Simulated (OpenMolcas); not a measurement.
**Ho²⁺ among point charges: CASSCF levels and susceptibility**

Aim: the splitting of the states of Ho²⁺ in the field of 8 point charges, its lowest levels with spin-orbit coupling and its magnetic susceptibility.

Program: OpenMolcas 26.06. Level of theory: state-averaged CASSCF, spin-orbit coupling by RASSI with atomic mean-field integrals. These are calculated values, not measurements, unless marked.

## 1. The system

- Species: Ho²⁺ (holmium, Z = 67, 65 electrons)
- Basis: ANO-RCC-VDZP [7s6p4d2f1g], 68 functions
- Scalar Hamiltonian: DKH2, point nucleus
- Inactive shells: 1s 2s 2p 3s 3p 3d 4s 4p 4d 5s 5p
- Active space: 11 electrons in 7 orbitals (4f)
- Some configurations of this space: 4f¹¹
- Orbitals: optimised for the highest spin of each parity, averaged over all roots

Outer shells as boxes (Hund's rule):

4f11
```
4f [↑↓][↑↓][↑↓][↑↓][↑ ][↑ ][↑ ]
```

The ion sits among 8 point charges of -1 e arranged as a hexagonal bipyramid (D6h), 3.05 Å from the ion, with the axial distance 3.141 Å.

The work runs as a chain of OpenMolcas steps in one folder; each step below is one input file. Labels, J, g values, rates, χT and fits are worked out afterwards by a script from the matrices that RASSI stores. The input lists half of the charges; inversion (Group=XYZ) makes the rest.

## 2. One- and two-electron integrals

a.inp reads:

```
&GATEWAY
Coord
1

Ho 0.0 0.0 0.0
Basis=ANO-RCC-VDZP
Group=XYZ
NoMove
AngMom=0.0 0.0 0.0
AMFI
XField
4 Angstrom 0
3.050000 0.000000 0.000000 -1.000000
1.525000 2.641377 0.000000 -1.000000
1.525000 -2.641377 0.000000 -1.000000
0.000000 0.000000 3.141500 -1.000000
&SEWARD
```

The program printed:

```text
Basis set label: HO.ANO-RCC...7S6P4D2F1G.

      Electronic valence basis set:
      ------------------
      Associated Effective Charge  67.000000 au
      Associated Actual Charge     67.000000 au
      Nuclear Model: Point charge

      Shell  nPrim  nBasis  Cartesian Spherical Contaminant
         s      25       7        X
         p      22       6        X
         d      15       4                 X
         f      11       2                 X
         g       4       1                 X
                  Relativistic Douglas-Kroll-Hess integrals:
                    - DKH order of Hamiltonian: 2
                    - DKH order of Properties : 0
                  Atomic mean-field integrals
```

## 3. Reference wave functions, quartets of odd parity, 35 roots

a.inp reads:

```
&RASSCF
FileOrb=start.orb
Symmetry=2
Spin=4
nActEl=11 0 0
Inactive=15 12
Ras2=0 7
CIRoot=35 35 1
SDav=35
CIMx=300
Iter=120 100
PrWF=0.3
OrbListing=Nothing
MaxOrb=0
>>> COPY $Project.JobIph JOB001
```

start.orb holds the contracted functions of the basis, ordered by shell, or the orbitals of the step before.

The program printed, shortened:

```text
[...]
      Number of active orbitals                  7
[...]
      Spin quantum number                      1.5
[...]
      Active orbitals                            0   7
[...]
      Number of CSFs                            35
      Number of root(s) required                35
[...]
      Convergence after 10 iterations
[...]
      Natural orbitals and occupation numbers for root  1
      sym 2:   1.514325   1.499873   1.500278   1.999354   1.499873   1.500278   1.486018
      Natural orbitals and occupation numbers for root  2
      sym 2:   1.500759   1.500000   1.500000   2.000000   1.500000   1.500000   1.499241
      Natural orbitals and occupation numbers for root  3
      sym 2:   1.472196   1.527536   1.999255   1.000745   1.527804   2.000000   1.472464
::    RASSCF root number  1 Total energy: -12607.01059049
::    RASSCF root number  2 Total energy: -12607.01058969
::    RASSCF root number  3 Total energy: -12607.01052160
[...]
::    RASSCF root number 27 Total energy: -12606.88944120
::    RASSCF root number 28 Total energy: -12606.88944120
::    RASSCF root number 29 Total energy: -12606.88933805
::    RASSCF root number 30 Total energy: -12606.88927597
```

## 4. Reference wave functions, doublets of odd parity, 112 roots

a.inp reads:

```
&RASSCF
FileOrb=start.orb
Symmetry=2
Spin=2
nActEl=11 0 0
Inactive=15 12
Ras2=0 7
CIRoot=112 112 1
SDav=112
CIMx=300
Iter=120 100
PrWF=0.3
OrbListing=Nothing
MaxOrb=0
CIOnly
>>> COPY $Project.JobIph JOB002
```

The program printed, shortened:

```text
[...]
      Number of active orbitals                  7
[...]
      Spin quantum number                      0.5
[...]
      Active orbitals                            0   7
[...]
      Number of CSFs                           112
      Number of root(s) required               112
[...]
      Natural orbitals and occupation numbers for root  1
      sym 2:   1.552711   1.551606   1.616288   1.551606   1.616288   1.562234   1.549267
      Natural orbitals and occupation numbers for root  2
      sym 2:   1.550868   1.564804   1.594359   1.539150   1.615517   1.587940   1.547363
      Natural orbitals and occupation numbers for root  3
      sym 2:   1.550760   1.539101   1.588046   1.615492   1.564877   1.594275   1.547449
::    RASSCF root number  1 Total energy: -12606.93524274
::    RASSCF root number  2 Total energy: -12606.93521746
::    RASSCF root number  3 Total energy: -12606.93521746
[...]
::    RASSCF root number 27 Total energy: -12606.89665439
::    RASSCF root number 28 Total energy: -12606.89665439
::    RASSCF root number 29 Total energy: -12606.89617388
::    RASSCF root number 30 Total energy: -12606.89617146
```

CIOnly: the orbitals of an earlier block are kept, and only the CI is solved.

## 5. RASSI: spin-orbit coupling between the states

a.inp reads:

```
&RASSI
NrOfJobIphs=2 35 73
1 2 3 4 5 6 7 8 9 10 11 12 13 14 15 16 17 18 19 20 21 22 23 24 25 26 27
28 29 30 31 32 33 34 35
1 2 3 4 5 6 7 8 9 10 11 12 13 14 15 16 17 18 19 20 21 22 23 24 25 26 27
28 29 30 31 32 33 34 35 36 37 38 39 40 41 42 43 44 45 46 47 48 49 50 51
52 53 54 55 56 57 58 59 60 61 62 63 64 65 66 67 68 69 70 71 72 73
IphNames
JOB001
JOB002
EJob
SpinOrbit
DIPRint=1.0
SOCoupling=1000.0
Subsets=2
Property=9
'ANGMOM' 1 'ANGMOM' 2 'ANGMOM' 3 'MLTPL  1' 1 'MLTPL  1' 2 'MLTPL  1' 3
'AMFI' 1 'AMFI' 2 'AMFI' 3
SOProperty=3
'ANGMOM' 1 'ANGMOM' 2 'ANGMOM' 3
```

The program printed:

```text
SPIN-FREE ENERGIES:
  (Shifted by EMIN (a.u.) =     -12607.0105904888)

 SF State       Relative EMIN(au)   Rel lowest level(eV)    D:o, cm**(-1)      L_eff

     1             0.0000000000        0.0000000000              0.0000         6.0
     2             0.0000007972        0.0000216940              0.1750         6.0
     3             0.0000688857        0.0018744754             15.1187         6.0
     4             0.0000688857        0.0018744754             15.1187         6.0
     5             0.0002774706        0.0075503600             60.8978         6.0
     6             0.0002774706        0.0075503600             60.8978         6.0
     7             0.0004804431        0.0130735230            105.4451         6.0
     8             0.0005889797        0.0160269538            129.2661         6.0
     9             0.0007623482        0.0207445516            167.3161         6.0
    10             0.0007623482        0.0207445516            167.3161         6.0
    11             0.0009079822        0.0247074530            199.2790         6.0
    12             0.0009079822        0.0247074530            199.2790         6.0
    13             0.0009593373        0.0261048989            210.5502         6.0
    36             0.0753477501        2.0503167303          16536.9197         5.0
    37             0.0753730246        2.0510044846          16542.4668         5.0
    38             0.0753730246        2.0510044846          16542.4668         5.0
    39             0.0754427437        2.0529016387          16557.7684         5.0
    40             0.0754427437        2.0529016387          16557.7684         5.0
    41             0.0755330521        2.0553590548          16577.5888         5.0
    42             0.0755458887        2.0557083560          16580.4061         5.0
    43             0.0756351445        2.0581371295          16599.9954         5.0
    44             0.0756351445        2.0581371295          16599.9954         5.0
    45             0.0756973496        2.0598298176          16613.6479         5.0
    46             0.0756973496        2.0598298176          16613.6479         5.0
    14             0.0767472377        2.0883987294          16844.0717         3.0
    15             0.0767472377        2.0883987294          16844.0717         3.0
    16             0.0767672305        2.0889427608          16848.4596         3.0
    17             0.0769183198        2.0930541094          16881.6199         3.0
    18             0.0769183198        2.0930541094          16881.6199         3.0
    19             0.0771348601        2.0989464717          16929.1450         0.0
    20             0.0778167594        2.1175018975          17078.8046         3.0
    21             0.0778791572        2.1191998262          17092.4993         3.0
    47             0.0999690964        2.7202976945          21940.6806         4.0
    48             0.1000774300        2.7232456026          21964.4571         4.0
    49             0.1000774300        2.7232456026          21964.4571         4.0
    50             0.1003691575        2.7311839127          22028.4838         4.0
    51             0.1003691575        2.7311839127          22028.4838         4.0
    52             0.1007667372        2.7420026060          22115.7425         4.0
    53             0.1007676998        2.7420287991          22115.9538         4.0
    54             0.1011534461        2.7525254927          22200.6153         4.0
Eigenvalues of complex Hamiltonian:
   -----------------------------------
  (Shifted by EMIN (a.u.) =     -12607.0105904888)

 SO State       Relative EMIN(au)   Rel lowest level(eV)    D:o, cm**(-1)     J-value

     1            -0.0307236557        0.0000000000              0.0000         2.3
     2            -0.0307236557        0.0000000000              0.0000         2.3
     3            -0.0306564172        0.0018296505             14.7571         4.2
     4            -0.0306564172        0.0018296505             14.7571         4.2
     5            -0.0304998776        0.0060893110             49.1136         5.3
     6            -0.0304998776        0.0060893110             49.1136         5.3
     7            -0.0303044438        0.0114073355             92.0064         6.1
     8            -0.0303044438        0.0114073355             92.0064         6.1
     9            -0.0301115268        0.0166568746            134.3468         6.7
    10            -0.0301115268        0.0166568746            134.3468         6.7
    11            -0.0299243351        0.0217506194            175.4306         7.1
    12            -0.0299243351        0.0217506194            175.4306         7.1
    13            -0.0298046464        0.0250075148            201.6992         7.4
    14            -0.0298046464        0.0250075148            201.6992         7.4
    15            -0.0297400657        0.0267648459            215.8730         7.5
    16            -0.0297400657        0.0267648459            215.8730         7.5
    17            -0.0055608184        0.6847156850           5522.6044         2.1
    18            -0.0055608184        0.6847156850           5522.6044         2.1
    19            -0.0054433469        0.6879122460           5548.3864         3.8
    20            -0.0054433469        0.6879122460           5548.3864         3.8
    21            -0.0052604420        0.6928893408           5588.5294         4.9
    22            -0.0052604420        0.6928893408           5588.5294         4.9
    23            -0.0050606864        0.6983249695           5632.3707         5.6
    24            -0.0050606864        0.6983249695           5632.3707         5.6
    25            -0.0048760979        0.7033478780           5672.8832         6.0
    26            -0.0048760979        0.7033478780           5672.8832         6.0
    27            -0.0047404525        0.7070389776           5702.6539         6.3
    28            -0.0047404525        0.7070389776           5702.6539         6.3
    29            -0.0046677429        0.7090175066           5718.6119         6.5
    30            -0.0046677429        0.7090175066           5718.6119         6.5
    31             0.0107079882        1.1274124643           9093.1948         1.9
    32             0.0107079882        1.1274124643           9093.1948         1.9
    33             0.0108517350        1.1313240131           9124.7435         3.5
    34             0.0108517350        1.1313240131           9124.7435         3.5
    35             0.0110391637        1.1364242085           9165.8794         4.4
    36             0.0110391637        1.1364242085           9165.8794         4.4
    37             0.0112204371        1.1413569089           9205.6643         5.0
    38             0.0112204371        1.1413569089           9205.6643         5.0
    39             0.0113588245        1.1451226207           9236.0368         5.3
    40             0.0113588245        1.1451226207           9236.0368         5.3
    41             0.0114335507        1.1471560266           9252.4373         5.5
Weights of the five most important spin-orbit-free states for each spin-orbit state.

 SO State  Total energy (au)           Spin-free states, spin, and weights
 -------------------------------------------------------------------------------------------------------
    1        -0.030724       2 1.5  0.4899    1 1.5  0.4897   57 0.5  0.0100   56 0.5  0.0100   13 1.5  0.0003
    2        -0.030724       2 1.5  0.4899    1 1.5  0.4897   57 0.5  0.0100   56 0.5  0.0100   13 1.5  0.0003
    3        -0.030656       3 1.5  0.3911    4 1.5  0.3911    1 1.5  0.0986    2 1.5  0.0980   59 0.5  0.0093
    4        -0.030656       3 1.5  0.3911    4 1.5  0.3911    1 1.5  0.0986    2 1.5  0.0980   59 0.5  0.0093
    5        -0.030500       5 1.5  0.3035    6 1.5  0.3035    4 1.5  0.1696    3 1.5  0.1696    2 1.5  0.0145
    6        -0.030500       5 1.5  0.3035    6 1.5  0.3035    4 1.5  0.1696    3 1.5  0.1696    2 1.5  0.0145
    7        -0.030304       7 1.5  0.2436    8 1.5  0.2233    5 1.5  0.2143    6 1.5  0.2143    3 1.5  0.0399
    8        -0.030304       7 1.5  0.2436    8 1.5  0.2233    5 1.5  0.2143    6 1.5  0.2143    3 1.5  0.0399
    9        -0.030112       7 1.5  0.2974    9 1.5  0.1695   10 1.5  0.1695    8 1.5  0.1682    6 1.5  0.0784
   10        -0.030112       7 1.5  0.2974    9 1.5  0.1695   10 1.5  0.1695    8 1.5  0.1682    6 1.5  0.0784
   11        -0.029924       9 1.5  0.2446   10 1.5  0.2446    8 1.5  0.1785   11 1.5  0.1223   12 1.5  0.1223
   12        -0.029924       9 1.5  0.2446   10 1.5  0.2446    8 1.5  0.1785   11 1.5  0.1223   12 1.5  0.1223
```

Time for these steps: 26 s (1 thread, shared host).

States without spin-orbit coupling:

| state | degeneracy | E (cm-1) | free-ion L (%) |
| --- | --- | --- | --- |
| quartet | 2 | 0 | I (100) |
| quartet | 2 | 15 | I (100) |
| quartet | 2 | 61 | I (100) |
| quartet | 1 | 105 | I (100) |
| quartet | 1 | 129 | I (100) |
| quartet | 2 | 167 | I (100) |
| quartet | 2 | 199 | I (100) |
| quartet | 1 | 210 | I (100) |
| doublet | 1 | 16537 | H (100) |
| doublet | 2 | 16542 | H (100) |
| doublet | 2 | 16558 | H (100) |
| doublet | 1 | 16578 | H (100) |
| doublet | 1 | 16580 | H (100) |
| doublet | 2 | 16600 | H (100) |
| doublet | 2 | 16614 | H (100) |
| quartet | 2 | 16844 | F (100) |
| quartet | 1 | 16848 | F (100) |
| quartet | 2 | 16882 | F (100) |
| quartet | 1 | 16929 | S (100) |
| quartet | 1 | 17079 | F (100) |
| quartet | 1 | 17092 | F (100) |
| doublet | 1 | 21941 | G (100) |
| doublet | 2 | 21964 | G (100) |
| doublet | 2 | 22028 | G (100) |

With spin-orbit coupling:

```csv
E (cm-1),Degeneracy,2S+1,J,abs mJ (%),g
0.0,2,4,7.50,15/2 (100),0.00 0.00 17.97
14.8,2,4,7.50,13/2 (100),0.04 0.04 15.56
49.1,2,4,7.50,11/2 (100),0.03 0.03 13.15
92.0,2,4,7.50,9/2 (100),0.00 0.00 10.70
134.3,2,4,7.50,7/2 (96),3.53 3.53 7.78
175.4,2,4,7.50,5/2 (96),3.53 3.53 5.38
201.7,2,4,7.50,3/2 (100),0.00 0.00 3.52
215.9,2,4,7.50,1/2 (100),1.18 9.57 9.57
5523,2,4,6.50,13/2 (100),0.01 0.01 14.39
5548,2,4,6.50,11/2 (100),0.01 0.01 12.18
5589,2,4,6.50,9/2 (100),0.00 0.00 9.95
5632,2,4,6.50,7/2 (99),1.15 1.15 7.64
5673,2,4,6.50,5/2 (99),1.15 1.15 5.42
5703,2,4,6.50,3/2 (100),0.00 0.00 3.30
5719,2,4,6.50,1/2 (100),1.10 7.74 7.74
9093,2,4,5.50,11/2 (100),0.00 0.00 10.74
9125,2,4,5.50,9/2 (100),0.00 0.00 8.81
9166,2,4,5.50,7/2 (100),0.48 0.48 6.82
9206,2,4,5.50,5/2 (100),0.47 0.47 4.86
9236,2,4,5.50,3/2 (100),0.00 0.00 2.93
9252,2,4,5.50,1/2 (100),0.98 5.85 5.85
11607,2,4,4.50,9/2 (100),0.00 0.00 6.91
11631,2,4,4.50,7/2 (98),0.87 0.87 5.22
11679,2,4,4.50,5/2 (98),0.86 0.86 3.69
```

The table of states holds 24 of 67 computed; the rest, higher up, is left out. Principal g values are given for doublets only; a zero marks a field direction without first-order Zeeman splitting.

Powder χT (cm³ K/mol): 10.34 at 2 K, 10.68 at 5 K, 10.92 at 10 K, 11.08 at 20 K, 11.25 at 50 K, 11.35 at 100 K, 11.40 at 150 K, 11.42 at 200 K, 11.43 at 250 K, 11.44 at 300 K.

Stevens parameters of the J = 15/2 multiplet, 216 cm⁻¹ wide (cm⁻¹): B20 = -1.344e+00, B40 = 1.852e-03, B60 = 4.718e-07, B66 = 7.263e-05.

Orbitals of the lowest block (energies include the constant potential of the surroundings):

```csv
shell,space,energy (hartree),mean occupation,⟨r²⟩ (bohr²)
1s,inactive,-2050.2932,2.000,0.000555
2s,inactive,-347.0203,2.000,0.00908
2p,inactive,-307.9982,6.000,0.00737
3s,inactive,-78.7915,2.000,0.0600
3p,inactive,-66.5510,6.000,0.0602
3d,inactive,-50.6041,10.000,0.0506
4s,inactive,-15.7888,2.000,0.305
4p,inactive,-11.6506,6.000,0.344
4d,inactive,-5.8648,10.000,0.417
4f,RAS2,,11.000,0.849
5s,inactive,-1.3718,2.000,1.92
5p,inactive,-0.3066,6.000,2.66
```

## 6. Outcome

| quantity | value |
| --- | --- |
| method | CASSCF |
| spin-free ground state | quartet, 2-fold in its orbital part |
| first state of the same spin within the active space | quartet at 15 cm⁻¹ |
| lowest level | 2-fold, g = 0.00, 0.00, 17.97 |
| next level | 14.8 cm⁻¹ |
| χT at 300 K | 11.44 cm³ K/mol |
| effective moment at 300 K | 9.56 μB |

The spin-free ground state (quartet) comes to 100 % from free-ion I terms and keeps the highest spin of the shell. The doublets rest on orbitals optimised for another spin in at least one step, which raises them against the optimised states. Not all states of the active space went into the spin-orbit step. High states of lower spin are left out of the spin-orbit mixing, and CASSCF puts spin-flip levels too high. Point charges carry no covalency, so the field is a model and not that of real ligands.

The OpenMolcas run behind this took 26 s on one thread (processor not recorded).
